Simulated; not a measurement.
# The arsenic atom (quartet): density functionals in def2-SVPD

What do functionals of several rungs give for the arsenic atom (quartet)?

Computed with an electronic-structure code, Gaussian basis. Level: def2-SVPD, all electrons in the functionals, frozen cores in the correlation of double hybrids and RPA.

To be run: SPW92, PBE, BLYP, revPBE, r2SCAN, B97M-V, PBE0, B3LYP, r2SCANh, r2SCAN0, BHLYP, CAM-B3LYP, wB97X-V, wB97M-V, HSE06, B2PLYP, PBE-QIDH, RPA-PBE.

### Step 1. The atom

A free atom, in its lowest state of this spin that the program finds. No spin-orbit coupling is included. The filled d shell of As may be among the frozen orbitals whatever the setting's name suggests; the logs give the count.

1 atom, charge 0, spin multiplicity 4.

No dispersion term is added; B97M-V, wB97X-V, wB97M-V hold VV10 nonlocal correlation. B3LYP takes the VWN-RPA correlation. HSE06 is the plane-wave form.

### Step 2. SPW92 (unrestricted)

Contents of in.yaml:

```yaml
crystal:
  periodic: [false, false, false]
  atoms:
    - {symbol: As, position_ang: [0.000000, 0.000000, 0.000000]}
basis:
  gaussian: {orbitals: def2-SVPD}
magnetization: {spin_polarized: true, initial_magnetization: 3}
hamiltonian: {xc: {name: SPW92}}
```

Run with:

```bash
$ dft run in.yaml --threads 1 --pin off --events-out ev --progress --plain --max-ram 2393MiB
```

Standard output:

```text
Functional definition: SPW92
  name "SPW92"
  cite "Dirac, Proc. Camb. Phil. Soc. 26, 376 (1930) doi:10.1017/S0305004100016108"
  cite "Slater, Phys. Rev. 81, 385 (1951) doi:10.1103/PhysRev.81.385"
  cite "Perdew & Wang, Phys. Rev. B 45, 13244 (1992) doi:10.1103/PhysRevB.45.13244"
  exchange = slater_x
  correlation = pw_c
313 factors; their error is unknown
mean field evaluation 1: about -60741.7867 eV, gradient 7.7e0 eV
mean field evaluation 2: about -60741.8474 eV, gradient 6.2e0 eV
mean field evaluation 4: about -60741.8982 eV, gradient 1.8e-2 eV
mean field evaluation 8: about -60741.8843 eV, gradient 8.5e-6 eV
mean field -60741.88434130 eV, -2232.2230772147 hartree, gradient 8.5e-6 eV, S^2 3.750456; 0 other end points of the search recorded, 0 dependent functions left out
reference -60741.88436035 eV, -2232.2230779149 hartree; 18, 15 occupied and 20, 23 virtual orbitals, 313 factors
Total energy: -60741.88436035 eV, -2232.2230779149 hartree
```

Run time: 0.21 s. Hardware: 1 thread of Intel Xeon Platinum 8375C at 2.90GHz, shared host.

From the report: ⟨S²⟩ of the determinant 3.750 (pure quartet: 3.75).

### Step 3. PBE (unrestricted)

in.yaml: that of step 2 with these lines changed.

```diff
@@ -7,2 +7,3 @@
 magnetization: {spin_polarized: true, initial_magnetization: 3}
-hamiltonian: {xc: {name: SPW92}}
+hamiltonian: {xc: {name: PBE}}
+output: {orbitals: {seedname: orbitals}}
```

Launched as before.

Standard output:

```text
Functional definition: PBE
  name "PBE"
  cite "Perdew, Burke & Ernzerhof, Phys. Rev. Lett. 77, 3865 (1996) doi:10.1103/PhysRevLett.77.3865"
  parent pbe
  parameter kappa = 0.804
  parameter beta = 0.06672455060314922
  exchange = pbe_x(kappa = kappa, mu = beta*pi^2/3)
  correlation = pbe_c(beta = beta)
313 factors; their error is unknown
mean field evaluation 1: about -60822.7070 eV, gradient 6.1e0 eV
mean field evaluation 2: about -60822.7533 eV, gradient 4.7e0 eV
mean field evaluation 4: about -60822.7832 eV, gradient 2.0e-2 eV
mean field evaluation 8: about -60822.7693 eV, gradient 1.1e-5 eV
mean field -60822.76925268 eV, -2235.1955428824 hartree, gradient 1.1e-5 eV, S^2 3.750498; 0 other end points of the search recorded, 0 dependent functions left out
reference -60822.76927212 eV, -2235.1955435967 hartree; 18, 15 occupied and 20, 23 virtual orbitals, 313 factors
Total energy: -60822.76927212 eV, -2235.1955435967 hartree
```

Run time: 0.33 s. Hardware: 1 thread of Intel Xeon Platinum 8375C at 2.90GHz, shared host.

From the report: ⟨S²⟩ of the determinant 3.750 (pure quartet: 3.75).

### Step 4. BLYP (unrestricted)

in.yaml: that of step 3 with these lines changed.

```diff
@@ -7,3 +7,2 @@
 magnetization: {spin_polarized: true, initial_magnetization: 3}
-hamiltonian: {xc: {name: PBE}}
-output: {orbitals: {seedname: orbitals}}
+hamiltonian: {xc: {name: BLYP}}
```

Same command.

Standard output:

```text
Functional definition: BLYP
  name "BLYP"
  cite "Becke, Phys. Rev. A 38, 3098 (1988) doi:10.1103/PhysRevA.38.3098"
  cite "Lee, Yang & Parr, Phys. Rev. B 37, 785 (1988) doi:10.1103/PhysRevB.37.785"
  parameter beta = 0.0042
  parameter a = 0.04918
  parameter b = 0.132
  parameter c = 0.2533
  parameter d = 0.349
  exchange = b88_x(beta = beta)
  correlation = lyp_c(a = a, b = b, c = c, d = d)
313 factors; their error is unknown
mean field evaluation 1: about -60833.1592 eV, gradient 7.1e0 eV
mean field evaluation 2: about -60833.2207 eV, gradient 5.4e0 eV
mean field evaluation 4: about -60833.2617 eV, gradient 1.6e-2 eV
mean field evaluation 8: about -60833.2478 eV, gradient 1.1e-5 eV
mean field -60833.24779657 eV, -2235.5806222677 hartree, gradient 1.1e-5 eV, S^2 3.750433; 0 other end points of the search recorded, 0 dependent functions left out
reference -60833.24798864 eV, -2235.5806293259 hartree; 18, 15 occupied and 20, 23 virtual orbitals, 313 factors
Total energy: -60833.24798864 eV, -2235.5806293259 hartree
```

Run time: 0.39 s. Hardware: 1 thread of Intel Xeon Platinum 8375C at 2.90GHz, shared host.

From the report: ⟨S²⟩ of the determinant 3.750 (pure quartet: 3.75).

### Step 5. revPBE (unrestricted)

in.yaml: that of step 4 with these lines changed.

```diff
@@ -7,2 +7,2 @@
 magnetization: {spin_polarized: true, initial_magnetization: 3}
-hamiltonian: {xc: {name: BLYP}}
+hamiltonian: {xc: {name: revPBE}}
```

Same command.

Standard output:

```text
Functional definition: revPBE
  name "revPBE"
  cite "Zhang & Yang, Phys. Rev. Lett. 80, 890 (1998) doi:10.1103/PhysRevLett.80.890"
  cite "Perdew, Burke & Ernzerhof, Phys. Rev. Lett. 77, 3865 (1996) doi:10.1103/PhysRevLett.77.3865"
  parameter kappa = 1.245
  parameter beta = 0.06672455060314922
  exchange = pbe_x(kappa = kappa, mu = beta*pi^2/3)
  correlation = pbe_c(beta = beta)
313 factors; their error is unknown
mean field evaluation 1: about -60827.1775 eV, gradient 5.6e0 eV
mean field evaluation 2: about -60827.2195 eV, gradient 4.2e0 eV
mean field evaluation 4: about -60827.2433 eV, gradient 2.7e-2 eV
mean field evaluation 8: about -60827.2294 eV, gradient 1.5e-5 eV
mean field -60827.22935768 eV, -2235.3594487178 hartree, gradient 1.5e-5 eV, S^2 3.750624; 0 other end points of the search recorded, 0 dependent functions left out
reference -60827.22938218 eV, -2235.3594496183 hartree; 18, 15 occupied and 20, 23 virtual orbitals, 313 factors
Total energy: -60827.22938218 eV, -2235.3594496183 hartree
```

Wall time 0.33 s (1 thread of Intel Xeon Platinum 8375C at 2.90GHz, shared host).

From the report: ⟨S²⟩ of the determinant 3.751 (pure quartet: 3.75).

### Step 6. r2SCAN (unrestricted)

in.yaml: that of step 5 with these lines changed.

```diff
@@ -7,2 +7,2 @@
 magnetization: {spin_polarized: true, initial_magnetization: 3}
-hamiltonian: {xc: {name: revPBE}}
+hamiltonian: {xc: {name: r2SCAN}}
```

Launched as before.

Standard output:

```text
Functional definition: r2SCAN
  name "r2SCAN"
  cite "Furness, Kaplan, Ning, Perdew & Sun, J. Phys. Chem. Lett. 11, 8208 (2020) doi:10.1021/acs.jpclett.0c02405"
  cite "Furness, Kaplan, Ning, Perdew & Sun, J. Phys. Chem. Lett. 11, 9248 (2020) doi:10.1021/acs.jpclett.0c03077"
  parent r2scan
  parameter k0 = 0.174
  parameter k1 = 0.065
  parameter a1 = 4.9479
  exchange = r2scan_x(k0 = k0, k1 = k1, a1 = a1)
  correlation = r2scan_c
313 factors; their error is unknown
mean field evaluation 1: about -60831.8614 eV, gradient 3.9e0 eV
mean field evaluation 2: about -60831.9052 eV, gradient 2.2e0 eV
mean field evaluation 4: about -60831.9134 eV, gradient 9.6e-2 eV
mean field evaluation 8: about -60831.8995 eV, gradient 6.8e-4 eV
mean field -60831.89947092 eV, -2235.5310722139 hartree, gradient 1.8e-5 eV, S^2 3.750657; 0 other end points of the search recorded, 0 dependent functions left out
reference -60831.89947820 eV, -2235.5310724814 hartree; 18, 15 occupied and 20, 23 virtual orbitals, 313 factors
Total energy: -60831.89947820 eV, -2235.5310724814 hartree
```

It took 0.81 s on 1 thread of Intel Xeon Platinum 8375C at 2.90GHz, shared host.

From the report: ⟨S²⟩ of the determinant 3.751 (pure quartet: 3.75).

### Step 7. B97M-V (unrestricted)

in.yaml: that of step 6 with these lines changed.

```diff
@@ -7,2 +7,2 @@
 magnetization: {spin_polarized: true, initial_magnetization: 3}
-hamiltonian: {xc: {name: r2SCAN}}
+hamiltonian: {xc: {name: B97M-V}}
```

Launched as before.

Standard output (excerpt; [...] marks lines left out):

```text
Functional definition: B97M-V
  name "B97M-V"
  cite "Mardirossian & Head-Gordon, J. Chem. Phys. 142, 074111 (2015) doi:10.1063/1.4907719"
  cite "Becke, J. Chem. Phys. 107, 8554 (1997) doi:10.1063/1.475007"
  cite "Vydrov & Van Voorhis, J. Chem. Phys. 133, 244103 (2010) doi:10.1063/1.3521275"
  # Of w^i u^j: cxij and so on, Table III.
[...]
  gx(w, u) = cx00 + cx01*u + cx02*u^2 + (cx10 + cx11*u)*w
  gss(w, u) = css00 + css02*u^2 + css10*w + (css32*w^3 + css42*w^4)*u^2
  gos(w, u) = cos00 + cos01*u + cos03*u^3 + cos10*w + cos32*w^3*u^2
[...]
      + integral(e_c_pw_mod_opposite_spin*gos(b97_w_opposite, b97_u_opposite)) + vv10(b, c)
313 factors; their error is unknown
[...]
mean field -60820.72824577 eV, -2235.1205372618 hartree, gradient 2.6e-5 eV, S^2 3.751944; 0 other end points of the search recorded, 0 dependent functions left out
reference -60820.72827700 eV, -2235.1205384096 hartree; 18, 15 occupied and 20, 23 virtual orbitals, 313 factors
Total energy: -60820.72827700 eV, -2235.1205384096 hartree
```

It took 1.2 s on 1 thread of Intel Xeon Platinum 8375C at 2.90GHz, shared host.

From the report: ⟨S²⟩ of the determinant 3.752 (pure quartet: 3.75).

### Step 8. PBE0 (unrestricted)

in.yaml: that of step 7 with these lines changed.

```diff
@@ -7,2 +7,3 @@
 magnetization: {spin_polarized: true, initial_magnetization: 3}
-hamiltonian: {xc: {name: B97M-V}}
+hamiltonian: {xc: {name: PBE0}}
+output: {orbitals: {seedname: orbitals}}
```

Launched as before.

Standard output:

```text
Functional definition: PBE0
  name "PBE0"
  cite "Adamo & Barone, J. Chem. Phys. 110, 6158 (1999) doi:10.1063/1.478522"
  cite "Perdew, Burke & Ernzerhof, Phys. Rev. Lett. 77, 3865 (1996) doi:10.1103/PhysRevLett.77.3865"
  parent pbe
  parameter a = 0.25
  parameter kappa = 0.804
  parameter beta = 0.06672455060314922
  exchange = (1 - a)*pbe_x(kappa = kappa, mu = beta*pi^2/3) + a*exact_x
  correlation = pbe_c(beta = beta)
250 factors; integrals over basis functions are off by at most 1.1e-4 eV
mean field evaluation 1: about -60824.6227 eV, gradient 3.1e0 eV
mean field evaluation 2: about -60824.6486 eV, gradient 1.5e0 eV
mean field evaluation 4: about -60824.6515 eV, gradient 3.4e-1 eV
mean field evaluation 8: about -60824.6520 eV, gradient 1.5e-3 eV
mean field -60824.65203551 eV, -2235.2647338750 hartree, gradient 4.8e-5 eV, S^2 3.750547; 0 other end points of the search recorded, 0 dependent functions left out
reference -60824.65204916 eV, -2235.2647343768 hartree; 18, 15 occupied and 20, 23 virtual orbitals, 250 factors
Total energy: -60824.65204916 eV, -2235.2647343768 hartree
```

Run time: 0.48 s. Hardware: 1 thread of Intel Xeon Platinum 8375C at 2.90GHz, shared host.

From the report: ⟨S²⟩ of the determinant 3.751 (pure quartet: 3.75).

### Step 9. B3LYP (unrestricted)

in.yaml: that of step 8 with these lines changed.

```diff
@@ -7,3 +7,2 @@
 magnetization: {spin_polarized: true, initial_magnetization: 3}
-hamiltonian: {xc: {name: PBE0}}
-output: {orbitals: {seedname: orbitals}}
+hamiltonian: {xc: {name: B3LYP}}
```

Same command.

Standard output (excerpt; [...] marks lines left out):

```text
Functional definition: B3LYP
  name "B3LYP"
  cite "Stephens, Devlin, Chabalowski & Frisch, J. Phys. Chem. 98, 11623 (1994) doi:10.1021/j100096a001"
  cite "Becke, Phys. Rev. A 38, 3098 (1988) doi:10.1103/PhysRevA.38.3098"
  cite "Lee, Yang & Parr, Phys. Rev. B 37, 785 (1988) doi:10.1103/PhysRevB.37.785"
  cite "Vosko, Wilk & Nusair, Can. J. Phys. 58, 1200 (1980) doi:10.1139/p80-159"
[...]
250 factors; integrals over basis functions are off by at most 1.1e-4 eV
[...]
mean field -60833.04781573 eV, -2235.5732731072 hartree, gradient 3.1e-5 eV, S^2 3.750466; 0 other end points of the search recorded, 0 dependent functions left out
reference -60833.04795236 eV, -2235.5732781284 hartree; 18, 15 occupied and 20, 23 virtual orbitals, 250 factors
Total energy: -60833.04795236 eV, -2235.5732781284 hartree
```

Run time: 0.51 s. Hardware: 1 thread of Intel Xeon Platinum 8375C at 2.90GHz, shared host.

From the report: ⟨S²⟩ of the determinant 3.750 (pure quartet: 3.75).

### Step 10. r2SCANh (unrestricted)

in.yaml: that of step 9 with these lines changed.

```diff
@@ -7,2 +7,2 @@
 magnetization: {spin_polarized: true, initial_magnetization: 3}
-hamiltonian: {xc: {name: B3LYP}}
+hamiltonian: {xc: {name: r2SCANh}}
```

Launched as before.

Standard output (excerpt; [...] marks lines left out):

```text
Functional definition: r2SCANh
  name "r2SCANh"
  cite "Bursch, Neugebauer, Ehlert & Grimme, J. Chem. Phys. 156, 134105 (2022) doi:10.1063/5.0086040"
  cite "Furness, Kaplan, Ning, Perdew & Sun, J. Phys. Chem. Lett. 11, 8208 (2020) doi:10.1021/acs.jpclett.0c02405"
  cite "Furness, Kaplan, Ning, Perdew & Sun, J. Phys. Chem. Lett. 11, 9248 (2020) doi:10.1021/acs.jpclett.0c03077"
  parent r2scan
[...]
250 factors; integrals over basis functions are off by at most 1.1e-4 eV
[...]
mean field -60831.78648437 eV, -2235.5269200347 hartree, gradient 2.5e-5 eV, S^2 3.750644; 0 other end points of the search recorded, 0 dependent functions left out
reference -60831.78649094 eV, -2235.5269202760 hartree; 18, 15 occupied and 20, 23 virtual orbitals, 250 factors
Total energy: -60831.78649094 eV, -2235.5269202760 hartree
```

Wall time 1.1 s (1 thread of Intel Xeon Platinum 8375C at 2.90GHz, shared host).

From the report: ⟨S²⟩ of the determinant 3.751 (pure quartet: 3.75).

(Part 1 of 2 ends here.)
